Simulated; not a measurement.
# C₂H₅NSi: a few dozen steps of dynamics

Aim: follow C₂H₅NSi for 30 steps with a Nosé-Hoover thermostat (500 K) and see how far bonds stretch and how energy moves between motion and potential.

Computed with an electronic-structure code, Gaussian basis. Level: BLYP/6-31G* with D3(BJ) dispersion.

## Step 1: Structure used throughout

The structure was relaxed beforehand with PBE0-D4 in a triple-zeta def2 set.

9 atoms, charge 0, spin multiplicity 1.

Atoms are counted from 1 here; the program's logs count them from 0.

Bond lengths: C1–C2 1.477 Å, C1–H5 1.093 Å, C1–H6 1.093 Å, C1–H7 1.092 Å, C2–N3 1.276 Å, C2–Si4 1.786 Å, N3–Si4 1.791 Å, Si4–H8 1.478 Å, Si4–H9 1.478 Å. Angles: C2–C1–H5 109.8°, C2–C1–H6 109.9°, C2–C1–H7 110.5°, H5–C1–H6 107.0°, H5–C1–H7 109.8°, H6–C1–H7 109.8°, C1–C2–N3 131.5°, C1–C2–Si4 159.2°, N3–C2–Si4 69.3°, C2–N3–Si4 68.9°, C2–Si4–N3 41.8°, C2–Si4–H8 122.2°, C2–Si4–H9 122.2°, N3–Si4–H8 118.0°, N3–Si4–H9 118.0°, H8–Si4–H9 114.1°.

## Step 2: Dynamics

File in.yaml:

```yaml
crystal:
  periodic: [false, false, false]
  atoms:
    - {symbol: C, position_ang: [0.002145, 1.129003, -1.000503]}
    - {symbol: C, position_ang: [0.210479, 0.036856, -0.027876]}
    - {symbol: N, position_ang: [1.274647, -0.462545, 0.467955]}
    - {symbol: Si, position_ang: [-0.182298, -1.281036, 1.111180]}
    - {symbol: H, position_ang: [-0.538716, 0.751304, -1.871577]}
    - {symbol: H, position_ang: [-0.617393, 1.910486, -0.554103]}
    - {symbol: H, position_ang: [0.959767, 1.550443, -1.314513]}
    - {symbol: H, position_ang: [-0.461018, -2.658883, 0.656300]}
    - {symbol: H, position_ang: [-0.559211, -1.022029, 2.516137]}
basis:
  gaussian: {orbitals: "6-31G*"}
hamiltonian: {xc: {name: BLYP}, dispersion: d3bj}
md: {timestep: 0.5 fs, n_steps: 30, ensemble: nvt_nose_hoover, temperature: 500, initial_velocities: maxwell_boltzmann, seed: 535}
```

On the command line:

```
dft run in.yaml --threads 2 --pin off --events-out ev --progress --plain --max-ram 4352MiB
```

Log:

```text
Functional definition: BLYP
  name "BLYP"
  cite "Becke, Phys. Rev. A 38, 3098 (1988) doi:10.1103/PhysRevA.38.3098"
  cite "Lee, Yang & Parr, Phys. Rev. B 37, 785 (1988) doi:10.1103/PhysRevB.37.785"
  parameter beta = 0.0042
  parameter a = 0.04918
  parameter b = 0.132
  parameter c = 0.2533
  parameter d = 0.349
  exchange = b88_x(beta = beta)
  correlation = lyp_c(a = a, b = b, c = c, d = d)
932 factors; their error is unknown
mean field evaluation 1: about -11508.9347 eV, gradient 6.6e1 eV
mean field evaluation 2: about -11455.7547 eV, gradient 1.4e2 eV
mean field evaluation 4: about -11518.3096 eV, gradient 2.3e1 eV
mean field evaluation 8: about -11519.4791 eV, gradient 1.2e-1 eV
mean field evaluation 16: about -11519.4044 eV, gradient 1.9e-4 eV
mean field -11519.40435257 eV, -423.3303018243 hartree, gradient 8.2e-6 eV, S^2 0.000000; 0 other end points of the search recorded, 0 dependent functions left out
the calculation of the forces begins
reference -11519.40465762 eV, -423.3303130347 hartree; 19, 19 occupied and 55, 55 virtual orbitals, 932 factors
md step     0: t =     0.00 fs  T =   500.0 K  F+E_penalty+E_count = -11519.77209494 eV  E_kin = 0.452410 eV  conserved = -11519.31968494 eV  (28 SCF iters)
these checks for a lower state are left out or cut short: starts, cluster_reference, orbital_swaps, neighbouring_geometries, increment
932 factors; their error is unknown
mean field -11519.38695195 eV, -423.3296623632 hartree, gradient 9.6e-6 eV, S^2 0.000000; 0 other end points of the search recorded, 0 dependent functions left out
the calculation of the forces begins
reference -11519.38725704 eV, -423.3296735750 hartree; 19, 19 occupied and 55, 55 virtual orbitals, 932 factors
md step     1: t =     0.50 fs  T =   481.3 K  F+E_penalty+E_count = -11519.75493819 eV  E_kin = 0.435511 eV  conserved = -11519.31942750 eV  (32 SCF iters)
these checks for a lower state are left out or cut short: starts, cluster_reference, orbital_swaps, neighbouring_geometries, increment
932 factors; their error is unknown
mean field evaluation 32: about -11519.3461 eV, gradient 9.5e-6 eV
mean field -11519.34608409 eV, -423.3281604972 hartree, gradient 9.5e-6 eV, S^2 0.000000; 0 other end points of the search recorded, 0 dependent functions left out
the calculation of the forces begins
reference -11519.34638927 eV, -423.3281717123 hartree; 19, 19 occupied and 55, 55 virtual orbitals, 932 factors
md step     2: t =     1.00 fs  T =   437.2 K  F+E_penalty+E_count = -11519.71428324 eV  E_kin = 0.395545 eV  conserved = -11519.31873926 eV  (33 SCF iters)
[... from here on, the SCF cycles and remarks between the steps are left out ...]
md step     3: t =     1.50 fs  T =   378.8 K  F+E_penalty+E_count = -11519.66065541 eV  E_kin = 0.342774 eV  conserved = -11519.31788552 eV  (32 SCF iters)
md step     4: t =     2.00 fs  T =   320.5 K  F+E_penalty+E_count = -11519.60720813 eV  E_kin = 0.290040 eV  conserved = -11519.31717944 eV  (31 SCF iters)
md step     5: t =     2.50 fs  T =   274.2 K  F+E_penalty+E_count = -11519.56489357 eV  E_kin = 0.248066 eV  conserved = -11519.31684843 eV  (33 SCF iters)
md step     6: t =     3.00 fs  T =   245.4 K  F+E_penalty+E_count = -11519.53895318 eV  E_kin = 0.222063 eV  conserved = -11519.31692521 eV  (32 SCF iters)
md step     7: t =     3.50 fs  T =   233.3 K  F+E_penalty+E_count = -11519.52833236 eV  E_kin = 0.211127 eV  conserved = -11519.31725939 eV  (33 SCF iters)
md step     8: t =     4.00 fs  T =   232.4 K  F+E_penalty+E_count = -11519.52784783 eV  E_kin = 0.210280 eV  conserved = -11519.31764597 eV  (32 SCF iters)
md step     9: t =     4.50 fs  T =   235.9 K  F+E_penalty+E_count = -11519.53126208 eV  E_kin = 0.213415 eV  conserved = -11519.31795466 eV  (32 SCF iters)
md step    10: t =     5.00 fs  T =   238.0 K  F+E_penalty+E_count = -11519.53339181 eV  E_kin = 0.215376 eV  conserved = -11519.31815867 eV  (32 SCF iters)
md step    11: t =     5.50 fs  T =   235.0 K  F+E_penalty+E_count = -11519.53071887 eV  E_kin = 0.212619 eV  conserved = -11519.31828404 eV  (32 SCF iters)
md step    12: t =     6.00 fs  T =   224.4 K  F+E_penalty+E_count = -11519.52118382 eV  E_kin = 0.203075 eV  conserved = -11519.31833864 eV  (33 SCF iters)
md step    13: t =     6.50 fs  T =   205.7 K  F+E_penalty+E_count = -11519.50416388 eV  E_kin = 0.186165 eV  conserved = -11519.31827635 eV  (32 SCF iters)
md step    14: t =     7.00 fs  T =   180.6 K  F+E_penalty+E_count = -11519.48114501 eV  E_kin = 0.163450 eV  conserved = -11519.31802158 eV  (33 SCF iters)
md step    15: t =     7.50 fs  T =   154.2 K  F+E_penalty+E_count = -11519.45670862 eV  E_kin = 0.139530 eV  conserved = -11519.31755166 eV  (33 SCF iters)
md step    16: t =     8.00 fs  T =   134.9 K  F+E_penalty+E_count = -11519.43861189 eV  E_kin = 0.122035 eV  conserved = -11519.31699463 eV  (32 SCF iters)
md step    17: t =     8.50 fs  T =   132.0 K  F+E_penalty+E_count = -11519.43563286 eV  E_kin = 0.119461 eV  conserved = -11519.31663526 eV  (29 SCF iters)
md step    18: t =     9.00 fs  T =   151.4 K  F+E_penalty+E_count = -11519.45324122 eV  E_kin = 0.137001 eV  conserved = -11519.31675680 eV  (33 SCF iters)
md step    19: t =     9.50 fs  T =   190.8 K  F+E_penalty+E_count = -11519.48948020 eV  E_kin = 0.172659 eV  conserved = -11519.31740824 eV  (33 SCF iters)
md step    20: t =    10.00 fs  T =   239.5 K  F+E_penalty+E_count = -11519.53435474 eV  E_kin = 0.216710 eV  conserved = -11519.31832587 eV  (33 SCF iters)
md step    21: t =    10.50 fs  T =   282.4 K  F+E_penalty+E_count = -11519.57380510 eV  E_kin = 0.255510 eV  conserved = -11519.31909590 eV  (33 SCF iters)
md step    22: t =    11.00 fs  T =   306.7 K  F+E_penalty+E_count = -11519.59595125 eV  E_kin = 0.277501 eV  conserved = -11519.31939315 eV  (33 SCF iters)
md step    23: t =    11.50 fs  T =   307.3 K  F+E_penalty+E_count = -11519.59609389 eV  E_kin = 0.278071 eV  conserved = -11519.31911830 eV  (33 SCF iters)
md step    24: t =    12.00 fs  T =   288.6 K  F+E_penalty+E_count = -11519.57831402 eV  E_kin = 0.261153 eV  conserved = -11519.31841049 eV  (33 SCF iters)
md step    25: t =    12.50 fs  T =   262.1 K  F+E_penalty+E_count = -11519.55336883 eV  E_kin = 0.237182 eV  conserved = -11519.31758357 eV  (32 SCF iters)
md step    26: t =    13.00 fs  T =   241.4 K  F+E_penalty+E_count = -11519.53387828 eV  E_kin = 0.218422 eV  conserved = -11519.31699336 eV  (32 SCF iters)
md step    27: t =    13.50 fs  T =   236.2 K  F+E_penalty+E_count = -11519.52890798 eV  E_kin = 0.213729 eV  conserved = -11519.31685465 eV  (32 SCF iters)
md step    28: t =    14.00 fs  T =   249.1 K  F+E_penalty+E_count = -11519.54066934 eV  E_kin = 0.225361 eV  conserved = -11519.31713086 eV  (33 SCF iters)
md step    29: t =    14.50 fs  T =   275.6 K  F+E_penalty+E_count = -11519.56494917 eV  E_kin = 0.249339 eV  conserved = -11519.31759713 eV  (32 SCF iters)
these checks for a lower state are left out or cut short: starts, cluster_reference, orbital_swaps, neighbouring_geometries, increment
932 factors; their error is unknown
mean field -11519.22903521 eV, -423.3238590301 hartree, gradient 1.1e-5 eV, S^2 0.000000; 0 other end points of the search recorded, 0 dependent functions left out
the calculation of the forces begins
reference -11519.22933915 eV, -423.3238701999 hartree; 19, 19 occupied and 55, 55 virtual orbitals, 932 factors
932 factors; their error is unknown
mean field evaluation 256: about -11518.0376 eV, gradient 2.4e1 eV
mean field -11519.22903521 eV, -423.3238590301 hartree, gradient 2.6e-5 eV, S^2 0.000000; 1 other end points of the search recorded, 0 dependent functions left out
the calculation of the forces begins
reference -11519.22933915 eV, -423.3238701999 hartree; 19, 19 occupied and 55, 55 virtual orbitals, 932 factors
md step    30: t =    15.00 fs  T =   307.8 K  F+E_penalty+E_count = -11519.59437686 eV  E_kin = 0.278533 eV  conserved = -11519.31802006 eV  (30 SCF iters)
Total energy: -11519.59468081 eV, -423.3372962580 hartree
Atom 0 at    -0.004419     1.133467    -1.014292 Å, force    -1.535999     1.312277     0.928418 eV/Å
Atom 1 at     0.206574     0.048923     0.001219 Å, force     0.434215     0.310492    -1.119940 eV/Å
Atom 2 at     1.293488    -0.472610     0.481883 Å, force     0.551642     0.506325    -0.078924 eV/Å
Atom 3 at    -0.181441    -1.292866     1.098546 Å, force    -0.693523    -0.306096     0.740426 eV/Å
Atom 4 at    -0.671171     0.762110    -1.824577 Å, force     0.044028     0.275396     0.335128 eV/Å
Atom 5 at    -0.507641     2.066713    -0.486552 Å, force     0.525632    -1.655145    -0.919209 eV/Å
Atom 6 at     0.903345     1.520455    -1.453552 Å, force     0.833166    -0.028423    -0.200724 eV/Å
Atom 7 at    -0.391935    -2.718943     0.784716 Å, force    -0.107361    -0.174501    -0.180979 eV/Å
Atom 8 at    -0.710101    -0.826515     2.388296 Å, force    -0.051799    -0.240325     0.495805 eV/Å
Dipole moment:    -0.356492     0.087347    -0.149420 e Å
```

Run time: 39 s. Hardware: 2 threads of Arm Neoverse V1, shared host.

## Step 3: Frames and traces

Every 2 steps, with energies from the start:

| time (fs) | T (K) | potential (meV) | conserved (meV) | C1–H6 (Å) |
| --- | --- | --- | --- | --- |
| 0.0 | 500 | 0.0 | 0.00 | 1.093 |
| 1.0 | 437 | 57.8 | 0.95 | 1.135 |
| 2.0 | 321 | 164.9 | 2.51 | 1.169 |
| 3.0 | 245 | 233.1 | 2.76 | 1.185 |
| 4.0 | 232 | 244.2 | 2.04 | 1.182 |
| 5.0 | 238 | 238.7 | 1.53 | 1.159 |
| 6.0 | 224 | 250.9 | 1.35 | 1.122 |
| 7.0 | 181 | 291.0 | 1.66 | 1.082 |
| 8.0 | 135 | 333.5 | 2.69 | 1.050 |
| 9.0 | 151 | 318.9 | 2.93 | 1.040 |
| 10.0 | 240 | 237.7 | 1.36 | 1.055 |
| 11.0 | 307 | 176.1 | 0.29 | 1.090 |
| 12.0 | 289 | 193.8 | 1.28 | 1.131 |
| 13.0 | 241 | 238.2 | 2.69 | 1.165 |
| 14.0 | 249 | 231.4 | 2.55 | 1.184 |
| 15.0 | 308 | 177.7 | 1.66 | 1.184 |

Positions (Å) and forces (eV/Å) at 15.0 fs:

```xyz
9

C    -0.004    1.133   -1.014   -1.536    1.312    0.928
C     0.207    0.049    0.001    0.434    0.310   -1.120
N     1.293   -0.473    0.482    0.552    0.506   -0.079
Si   -0.181   -1.293    1.099   -0.694   -0.306    0.740
H    -0.671    0.762   -1.825    0.044    0.275    0.335
H    -0.508    2.067   -0.487    0.526   -1.655   -0.919
H     0.903    1.520   -1.454    0.833   -0.028   -0.201
H    -0.392   -2.719    0.785   -0.107   -0.175   -0.181
H    -0.710   -0.827    2.388   -0.052   -0.240    0.496
```

## Step 4: Summary of results

```
                              quantity                          value
                                length             30 steps of 0.5 fs
     temperature, first and last frame                     500, 308 K
              temperature, second half  mean 235 K, from 132 to 308 K
                swing of the potential                        336 meV
largest change of the conserved energy                       3.05 meV
                        range of C1–H6               1.040 to 1.187 Å
```

In words: From 500 K at the start the temperature swings between 132 and 500 K: with 9 atoms it has no steady value yet; starting near a minimum, about half of the kinetic energy flows into the potential. The conserved energy moves by 3.05 meV, 0.9 % of the potential's swing, so the step is short enough for this stretch. C1–H6 swings most, by 0.15 Å; no bond breaks. A run of 15 fs gives no averages.
